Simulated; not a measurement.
# Ti2C: convergence and cost

Aim, for Ti2C: test the SCF method.

Method: DFT r2SCAN, scalar-relativistic, plane waves, PAW.

1 further run of the same task is left out (set aside as unsound or not needed). Runs told in other sessions of the task aren't counted.

**1. The starting structure**

Symmetry: R-3m, No. 166, trigonal system. The conventional cell has a = 3.081 Å, b = 3.081 Å, c = 14.441 Å, α = 90.00°, β = 90.00°, γ = 120.00°. Around Ti (site symmetry 3m) lie 3 C at 2.11 Å. Around C (site symmetry -3m) lie 6 Ti at 2.11 Å.

As a file:

```cif
data_structure
_symmetry_space_group_name_H-M 'P 1'
_symmetry_Int_Tables_number 1
_cell_length_a 5.1320
_cell_length_b 5.1320
_cell_length_c 5.1320
_cell_angle_alpha 34.941
_cell_angle_beta 34.941
_cell_angle_gamma 34.941
_cell_volume 39.58
loop_
_atom_site_label
_atom_site_type_symbol
_atom_site_fract_x
_atom_site_fract_y
_atom_site_fract_z
_atom_site_occupancy
Ti1 Ti 0.24550 0.24550 0.24550 1
Ti2 Ti 0.75450 0.75450 0.75450 1
C1 C 0.50000 0.50000 0.50000 1
```

The structure comes from the Materials Project (structure only); it is used as listed.

**2. The base run, which the others are set against**

The input, input.yaml:

```yaml
crystal:
  lattice:
    - [1.540698181, 0.8895225095, 4.8137698526]
    - [-1.540698181, 0.8895225095, 4.8137698526]
    - [0.0, -1.779045019, 4.8137698526]
  atoms:
    - { symbol: Ti, position: [0.24549783, 0.24549783, 0.24549783] }
    - { symbol: Ti, position: [0.75450217, 0.75450217, 0.75450217] }
    - { symbol: C, position: [0.5, 0.5, 0.5] }
basis:
  ecutwfc: 500
kpoints:
  mp_grid: { grid: [18, 18, 18] }
hamiltonian:
  xc: r2scan
scf:
  occupations: { method: gaussian, width: 0.1 }
output:
  forces: true
  stress: true
  eigenvalues: true
  populations: true
  write_density: true
  write_potential: true
  elf: true
  volumetric_format: npy
```

Its results, from an earlier run: -1754.2125 eV/atom at zero smearing, pressure -0.50 GPa, largest force 0.084 eV/Å, no gap on the mesh, in 7 SCF cycles and 61 s.

**3. SCF method: broyden**

input.yaml, as its differences from that of step 2:

```diff
@@ -17,2 +17,6 @@
   occupations: { method: gaussian, width: 0.1 }
+  mixing: { algorithm: broyden }
+  max_iter: 120
+  lower_state_search: "off"
+  initial_density: { chi_scale: 0, normalization: atom }
 output:
@@ -21,6 +25 @@
   eigenvalues: true
-  populations: true
-  write_density: true
-  write_potential: true
-  elf: true
-  volumetric_format: npy
```

Run with:

```console
$ dft run input.yaml --threads 1 --pin off --max-ram 2560MiB --backend cpu --events-out ev --progress --plain --runs-dir out
```

The program printed:

```text
Warning: RAYON_NUM_THREADS=1 ignored (pool sized by the plan → 1); use --threads N
basis.fft_grid_basis auto: the FFT boxes are laid along the combinations [[1, 0, -1], [0, 1, -1], [0, 0, 1]] of the cell's own vectors, 3.081, 3.081 and 5.132 Å long. The dense box has 24×24×40 points. Along the cell's own vectors, as sized, it would have 40×40×40, 2.78 times as many. Of the 12 symmetry operations that the crystal satisfies within crystal.symmetry.tolerance (time reversal apart; of a slab, those that keep its plane) the dense box along the cell's own vectors carries 12, and the one as laid loses 8 of those. basis.fft_grid_basis: typed keeps the cell's own vectors: state it where this run's energies or levels are differenced outside the engine with another run's, or held beside a run that keeps those vectors.
Engine: dft, x86_64-unknown-linux-gnu
Pseudopotentials: kind: paw
Pseudopotential: Ti, paw, valence charge 12, recommended cutoff 500 eV (meta_gga), Ti.paw
Pseudopotential: C, paw, valence charge 4, recommended cutoff 500 eV (meta_gga), C.paw
Functional definition: r2SCAN
  parameter k0 = 0.174
  parameter k1 = 0.065
  parameter a1 = 4.9479
  exchange = r2scan_x(k0 = k0, k1 = k1, a1 = a1)
  correlation = r2scan_c
Crystal: 3 atoms, lattice volume = 39.583 Å³
Basis set: ecut = 500 eV, 1013 PW (Γ), FFT grids on a1−a3, a2−a3, a3, exchange–correlation on 96×96×160 points (64 copies of the dense FFT grid, shifted against one another)
Bands: 18, of which v1, the nominal top of the filled ones, is band 14 counted from 1 (13 counted from 0)
Symmetry: 12 space group operations
Space group: R-3m (ITA 166), of the structure as read, at distance tolerance 3.4e-5 Å
k-points: 580 of 5832
Non-local potential: Ti, projectors of the file, l = 0: 3, l = 1: 2, l = 2: 3, l = 3: 1
Non-local potential: C, projectors of the file, l = 0: 2, l = 1: 2, l = 2: 1
PAW form: soft (Blöchl's): semilocal exchange-correlation on the pseudo side does not see the compensation charge
PAW frozen core: Ti, regenerated for the run's functional (the file was generated under x = pbe(κ = 0.804, μ = 0.2195149727645171), c = pbe(β = 0.06672455060314922))
PAW frozen core: C, regenerated for the run's functional (the file was generated under x = pbe(κ = 0.804, μ = 0.2195149727645171), c = pbe(β = 0.06672455060314922))
PAW one-centre angular grid: Ti, 590 points (default); XC on 160 Gauss nodes
PAW one-centre angular grid: C, 302 points (default); XC on 239 of its mesh's 2573 points in the sphere
Initial density: superposition of atomic densities (neutral atoms: chi_scale 0, normalization atom)
Initial wavefunctions: pseudopotential atomic-orbital guess
Functional: x = r2scan, c = r2scan; τ floored in thin density (d = 2e-4 eV/Å³)
SCF iter   1: F=-5252.433936 eV  HF=-5266.160019 eV  |F-HF|=1.37e1  |Δ(HF+E_count)|=         —  Δρ=1.53e-1  dr2=1.60e1  dr2_τ=1.00e0  ethr=3.10e-3  ⟨swp⟩=4.3  Hψ=46471  notcnv=0
preconditioner: auto → Kerker (q_TF=auto, 2.575 Å⁻¹)  [metal: Δε(μ)=0.001 eV  Ē_g=7.705 eV  σ=0.100 eV  W_gap=0.01  n_scr=14 (ndim 8)  ℏωp=20.4 eV  f_vac=0.000  D(μ)=1.36/eV (n_scr^D=8)]
SCF iter   2: F=-5261.574625 eV  HF=-5262.855974 eV  |F-HF|=1.28e0  |Δ(HF+E_count)|=    3.30e0  Δρ=4.26e-2  dr2=1.76e0  dr2_τ=2.78e-1  ethr=3.10e-3  ⟨swp⟩=3.0  Hψ=29388  notcnv=0  defer=19  κ⁻¹=1.0e0(r=1)
SCF iter   3: F=-5262.482815 eV  HF=-5262.666533 eV  |F-HF|=1.84e-1  |Δ(HF+E_count)|=   1.89e-1  Δρ=2.38e-2  dr2=3.58e-1  dr2_τ=1.18e-2  ethr=3.10e-3  ⟨swp⟩=2.1  Hψ=20210  notcnv=0  defer=6  κ⁻¹=6.5e-2(r=2)
SCF iter   4: F=-5262.592708 eV  HF=-5262.654759 eV  |F-HF|=6.21e-2  |Δ(HF+E_count)|=   1.18e-2  Δρ=1.23e-2  dr2=1.13e-1  dr2_τ=2.56e-3  ethr=1.28e-3  ⟨swp⟩=2.0  Hψ=15356  notcnv=0  defer=6  κ⁻¹=4.1e-3(r=3)
SCF iter   5: F=-5262.641480 eV  HF=-5262.641825 eV  |F-HF|=3.45e-4  |Δ(HF+E_count)|=   1.29e-2  Δρ=3.16e-3  dr2=3.50e-3  dr2_τ=2.77e-4  ethr=4.03e-4  ⟨swp⟩=2.0  Hψ=18631  notcnv=0  defer=9  κ⁻¹=1.2e-4(r=4)
SCF iter   6: F=-5262.642209 eV  HF=-5262.642270 eV  |F-HF|=6.10e-5  |Δ(HF+E_count)|=   4.45e-4  Δρ=1.50e-3  dr2=8.82e-4  dr2_τ=3.64e-5  ethr=1.25e-5  ⟨swp⟩=2.0  Hψ=21590  notcnv=0  defer=10  κ⁻¹=3.6e-5(r=5)
SCF iter   7: F=-5262.642561 eV  HF=-5262.642533 eV  |F-HF|=2.70e-5  |Δ(HF+E_count)|=   2.64e-4  Δρ=6.48e-4  dr2=1.05e-4  dr2_τ=4.85e-6  ethr=3.15e-6  ⟨swp⟩=2.0  Hψ=16234  notcnv=0  defer=10  κ⁻¹=7.4e-6(r=6)
SCF iter   8: F=-5262.642583 eV  HF=-5262.642573 eV  |F-HF|=1.02e-5  |Δ(HF+E_count)|=   3.96e-5  Δρ=1.50e-4  dr2=5.95e-6  dr2_τ=6.08e-7  ethr=3.74e-7  ⟨swp⟩=2.9  Hψ=21055  notcnv=0  defer=10  κ⁻¹=2.1e-7(r=7)
SCF iter   9: F=-5262.642581 eV  HF=-5262.642580 eV  |F-HF|=1.47e-6  |Δ(HF+E_count)|=   6.85e-6  Δρ=6.14e-5  dr2=1.03e-6  dr2_τ=8.11e-8  ethr=2.12e-8  ⟨swp⟩=2.0  Hψ=13988  notcnv=0  defer=10  κ⁻¹=7.5e-8(r=8)
SCF iter  10: F=-5262.642582 eV  HF=-5262.642582 eV  |F-HF|=1.52e-9  |Δ(HF+E_count)|=   1.63e-6  Δρ=1.95e-5  dr2=9.33e-8  dr2_τ=1.30e-8  ethr=3.57e-10  ⟨swp⟩=3.1  Hψ=43990  notcnv=0  κ⁻¹=5.5e-8(r=8)
SCF iter  11: F=-5262.642582 eV  HF=-5262.642582 eV  |F-HF|=2.37e-8  |Δ(HF+E_count)|=   2.79e-8  Δρ=7.71e-6  dr2=1.57e-8  dr2_τ=1.45e-9  ethr=3.33e-10  ⟨swp⟩=5.0  Hψ=44917  notcnv=0
SCF 1 converged in 11 iterations: F = -5262.642582 eV  dr2 = 1.57e-8
SCF converged after 11 iterations
Stability not checked: this state was not tested for a lower state beside it, because the mixer in use, unlike msr1, does not test its closes by its own steps (another_mixer; see scf.mixing.algorithm and scf.lower_state_search)
Free energy (F): -5262.642582 eV
Harris-Foulkes:  -5262.642582 eV  (|F-HF|=2.37e-8)
Internal energy: -5262.632711 eV  (E = F + TS)
E sigma→0 (E₀):  -5262.637646 eV
Entropy (-TS):   -0.009870 eV (-3.290 meV/atom)
Fermi energy:    13.400290 eV
--- Per-component energies (eV) ---
  E_band       = -322.763751
  E_kinetic    = 635.401020
  E_local      = -1762.391469  (includes V_loc(G=0)·N_el)
  E_nonlocal   = 38.266539
  E_hartree    = 721.142265
  E_xc         = -235.027262
  E_vxc        = -333.433832  (∫ρ·V_xc dr)
  E_paw        = -2212.851701  (= ΣΔE_a)
  E_vpaw       = -364.599066  (= ΣTr[D̂ρ^β])
  E_aug_tail   = 0.000174  (compensation charges beyond the density's cutoff)
  E_vtau       = 21.709448  (kinetic-family band-sum trace: ∫τ·v_τ [+ j·A + Jᵃ·Aᵃ] dr)
  E_ewald      = -2446.640590
  E_core_change = -0.531688  (= ΣΔE_core)
  E_smearing   = -0.009870  (= −TS)
  E_closure    = 0.000000  (closes the sum)
  Σ components = -5262.642582   (vs F -5262.642582, Δ=0.00e0)
--- Forces (eV/Å), atoms counted from 1 ---
  atom   1  Ti     0.00000000    -0.00000000    -0.08360649
  atom   2  Ti     0.00000000     0.00000000     0.08360649
  atom   3  C     -0.00000000    -0.00000000     0.00000000
  max |Σ_I F_I| component: 4.16e-17 eV/Å
--- Stress (GPa, compression-positive) ---
       -0.594222       0.000000       0.000000
        0.000000      -0.594222      -0.000000
        0.000000      -0.000000      -0.312632
  P = ⅓ Tr σ = -0.5004 GPa (-5.004 kbar)
--- Band table (eV; the first three rows and the last of 580) ---
  k-point 0: bands = ["-45.8173", "-45.7135", "-21.3410", "-20.8154", "-20.8154", "-20.7595", "-20.7394", "-20.7394", "1.1029", "8.2354", "10.6127", "10.6127", "10.9699", "13.9477", "13.9477", "14.5169", "15.3906", "15.3906"]
  k-point 1: bands = ["-45.8151", "-45.7129", "-21.3354", "-20.8265", "-20.8179", "-20.7614", "-20.7502", "-20.7417", "1.1475", "8.2930", "10.3321", "10.6235", "11.2109", "13.8914", "13.9812", "14.5371", "15.2626", "15.3983"]
  k-point 2: bands = ["-45.8090", "-45.7113", "-21.3192", "-20.8575", "-20.8251", "-20.7811", "-20.7676", "-20.7484", "1.2759", "8.4605", "9.9352", "10.6514", "11.4802", "13.7284", "14.0791", "14.5990", "14.9569", "15.4331"]
  k-point 579: bands = ["-45.7884", "-45.7428", "-21.1603", "-20.9504", "-20.7914", "-20.7914", "-20.7638", "-20.7638", "1.3658", "7.3099", "10.7667", "10.7667", "12.3571", "13.5808", "14.3264", "14.3264", "15.2089", "15.2089"]
```

It took 61 s on 1 thread of Oxide Virtual Turin-like (Zen 5), shared host; peak memory 0.8 GiB.

This run gives -1754.2125 eV/atom at zero smearing, pressure -0.50 GPa, largest force 0.084 eV/Å and no gap on the mesh.

**4. SCF method set to msr1**

input.yaml, as its differences from that of step 3:

```diff
@@ -17,3 +17,3 @@
   occupations: { method: gaussian, width: 0.1 }
-  mixing: { algorithm: broyden }
+  mixing: { algorithm: msr1 }
   max_iter: 120
```

Run with:

```console
$ dft run input.yaml --threads 1 --pin off --max-ram 2560MiB --backend cpu --events-out ev --progress --plain --runs-dir out
```

The program printed:

```text
Warning: RAYON_NUM_THREADS=1 ignored (pool sized by the plan → 1); use --threads N
basis.fft_grid_basis auto: the FFT boxes are laid along the combinations [[1, 0, -1], [0, 1, -1], [0, 0, 1]] of the cell's own vectors, 3.081, 3.081 and 5.132 Å long. The dense box has 24×24×40 points. Along the cell's own vectors, as sized, it would have 40×40×40, 2.78 times as many. Of the 12 symmetry operations that the crystal satisfies within crystal.symmetry.tolerance (time reversal apart; of a slab, those that keep its plane) the dense box along the cell's own vectors carries 12, and the one as laid loses 8 of those. basis.fft_grid_basis: typed keeps the cell's own vectors: state it where this run's energies or levels are differenced outside the engine with another run's, or held beside a run that keeps those vectors.
[... 10 set-up lines as earlier in the session ...]
Crystal: 3 atoms, lattice volume = 39.583 Å³
Basis set: ecut = 500 eV, 1013 PW (Γ), FFT grids on a1−a3, a2−a3, a3, exchange–correlation on 96×96×160 points (64 copies of the dense FFT grid, shifted against one another)
Bands: 18, of which v1, the nominal top of the filled ones, is band 14 counted from 1 (13 counted from 0)
[... 2 set-up lines as earlier in the session ...]
k-points: 580 of 5832
[... 10 set-up lines as earlier in the session ...]
SCF iter   1: F=-5252.433936 eV  HF=-5266.160019 eV  |F-HF|=1.37e1  |Δ(HF+E_count)|=         —  Δρ=1.53e-1  dr2=1.60e1  dr2_τ=1.00e0  ethr=3.10e-3  ⟨swp⟩=4.3  Hψ=46471  notcnv=0
preconditioner: auto → Kerker (q_TF=auto, 2.575 Å⁻¹)  [metal: Δε(μ)=0.001 eV  Ē_g=7.705 eV  σ=0.100 eV  W_gap=0.01  n_scr=14 (ndim 8)  ℏωp=20.4 eV  f_vac=0.000  D(μ)=1.36/eV (n_scr^D=8)]
SCF iter   2: F=-5261.574625 eV  HF=-5262.855974 eV  |F-HF|=1.28e0  |Δ(HF+E_count)|=    3.30e0  Δρ=4.26e-2  dr2=1.76e0  dr2_τ=2.78e-1  ethr=3.10e-3  ⟨swp⟩=3.0  Hψ=29388  notcnv=0  defer=19
SCF iter   3: F=-5262.525276 eV  HF=-5262.658558 eV  |F-HF|=1.33e-1  |Δ(HF+E_count)|=   1.97e-1  Δρ=2.14e-2  dr2=2.76e-1  dr2_τ=9.06e-3  ethr=3.10e-3  ⟨swp⟩=2.2  Hψ=20902  notcnv=0  defer=6
SCF iter   4: F=-5262.624482 eV  HF=-5262.647380 eV  |F-HF|=2.29e-2  |Δ(HF+E_count)|=   1.12e-2  Δρ=5.03e-3  dr2=3.09e-2  dr2_τ=6.56e-4  ethr=9.86e-4  ⟨swp⟩=2.4  Hψ=18570  notcnv=0  defer=6
SCF iter   5: F=-5262.641531 eV  HF=-5262.642694 eV  |F-HF|=1.16e-3  |Δ(HF+E_count)|=   4.69e-3  Δρ=1.91e-3  dr2=1.89e-3  dr2_τ=2.47e-5  ethr=1.10e-4  ⟨swp⟩=2.1  Hψ=20517  notcnv=0  defer=13
SCF iter   6: F=-5262.642518 eV  HF=-5262.642585 eV  |F-HF|=6.75e-5  |Δ(HF+E_count)|=   1.09e-4  Δρ=4.79e-4  dr2=1.23e-4  dr2_τ=6.13e-6  ethr=6.76e-6  ⟨swp⟩=2.4  Hψ=19260  notcnv=0  defer=13
SCF iter   7: F=-5262.642580 eV  HF=-5262.642581 eV  |F-HF|=1.25e-6  |Δ(HF+E_count)|=   3.91e-6  Δρ=1.02e-4  dr2=6.84e-6  dr2_τ=2.87e-7  ethr=4.40e-7  ⟨swp⟩=2.8  Hψ=19382  notcnv=0  defer=13
SCF iter   8: F=-5262.642582 eV  HF=-5262.642582 eV  |F-HF|=1.11e-8  |Δ(HF+E_count)|=   1.58e-7  Δρ=2.16e-5  dr2=2.27e-7  dr2_τ=6.79e-9  ethr=2.44e-8  ⟨swp⟩=2.0  Hψ=13900  notcnv=0  defer=13
SCF iter   9: F=-5262.642582 eV  HF=-5262.642582 eV  |F-HF|=1.53e-8  |Δ(HF+E_count)|=   4.06e-8  Δρ=8.03e-6  dr2=2.97e-8  dr2_τ=9.22e-10  ethr=3.57e-10  ⟨swp⟩=5.0  Hψ=41722  notcnv=0
SCF 1 converged in 9 iterations: F = -5262.642582 eV  dr2 = 2.97e-8
SCF converged after 9 iterations
Free energy (F): -5262.642582 eV
Harris-Foulkes:  -5262.642582 eV  (|F-HF|=1.53e-8)
Internal energy: -5262.632711 eV  (E = F + TS)
E sigma→0 (E₀):  -5262.637646 eV
Entropy (-TS):   -0.009870 eV (-3.290 meV/atom)
Fermi energy:    13.400369 eV
--- Per-component energies (eV) ---
  E_band       = -322.761350
  E_kinetic    = 635.400554
  E_local      = -1762.386323  (includes V_loc(G=0)·N_el)
  E_nonlocal   = 38.265210
  E_hartree    = 721.138169
  E_xc         = -235.027500
  E_vxc        = -333.434102  (∫ρ·V_xc dr)
  E_paw        = -2212.850717  (= ΣΔE_a)
  E_vpaw       = -364.597980  (= ΣTr[D̂ρ^β])
  E_aug_tail   = 0.000174  (compensation charges beyond the density's cutoff)
  E_vtau       = 21.709420  (kinetic-family band-sum trace: ∫τ·v_τ [+ j·A + Jᵃ·Aᵃ] dr)
  E_ewald      = -2446.640590
  E_core_change = -0.531688  (= ΣΔE_core)
  E_smearing   = -0.009870  (= −TS)
  E_closure    = 0.000000  (closes the sum)
  Σ components = -5262.642582   (vs F -5262.642582, Δ=0.00e0)
--- Forces (eV/Å), atoms counted from 1 ---
  atom   1  Ti     0.00000000    -0.00000000    -0.08373386
  atom   2  Ti    -0.00000000     0.00000000     0.08373386
  atom   3  C      0.00000000     0.00000000     0.00000000
  max |Σ_I F_I| component: 1.39e-17 eV/Å
--- Stress (GPa, compression-positive) ---
       -0.594490       0.000000       0.000000
        0.000000      -0.594490      -0.000000
        0.000000      -0.000000      -0.312610
  P = ⅓ Tr σ = -0.5005 GPa (-5.005 kbar)
--- Band table (eV; the first three rows and the last of 580) ---
  k-point 0: bands = ["-45.8171", "-45.7134", "-21.3409", "-20.8153", "-20.8153", "-20.7594", "-20.7393", "-20.7393", "1.1030", "8.2354", "10.6128", "10.6128", "10.9699", "13.9478", "13.9478", "14.5170", "15.3907", "15.3907"]
  k-point 1: bands = ["-45.8150", "-45.7128", "-21.3353", "-20.8264", "-20.8178", "-20.7613", "-20.7500", "-20.7416", "1.1475", "8.2930", "10.3322", "10.6235", "11.2109", "13.8915", "13.9813", "14.5372", "15.2627", "15.3984"]
  k-point 2: bands = ["-45.8088", "-45.7112", "-21.3191", "-20.8574", "-20.8250", "-20.7810", "-20.7675", "-20.7483", "1.2760", "8.4605", "9.9352", "10.6514", "11.4802", "13.7285", "14.0792", "14.5991", "14.9570", "15.4332"]
  k-point 579: bands = ["-45.7883", "-45.7426", "-21.1602", "-20.9503", "-20.7913", "-20.7913", "-20.7637", "-20.7637", "1.3659", "7.3099", "10.7667", "10.7667", "12.3571", "13.5809", "14.3265", "14.3265", "15.2091", "15.2091"]
```

It took 31 s on 1 thread of Oxide Virtual Turin-like (Zen 5), shared host; peak memory 0.8 GiB.

This run gives -1754.2125 eV/atom at zero smearing, pressure -0.50 GPa, largest force 0.084 eV/Å and no gap on the mesh.

(Part 1 of 2 ends here.)
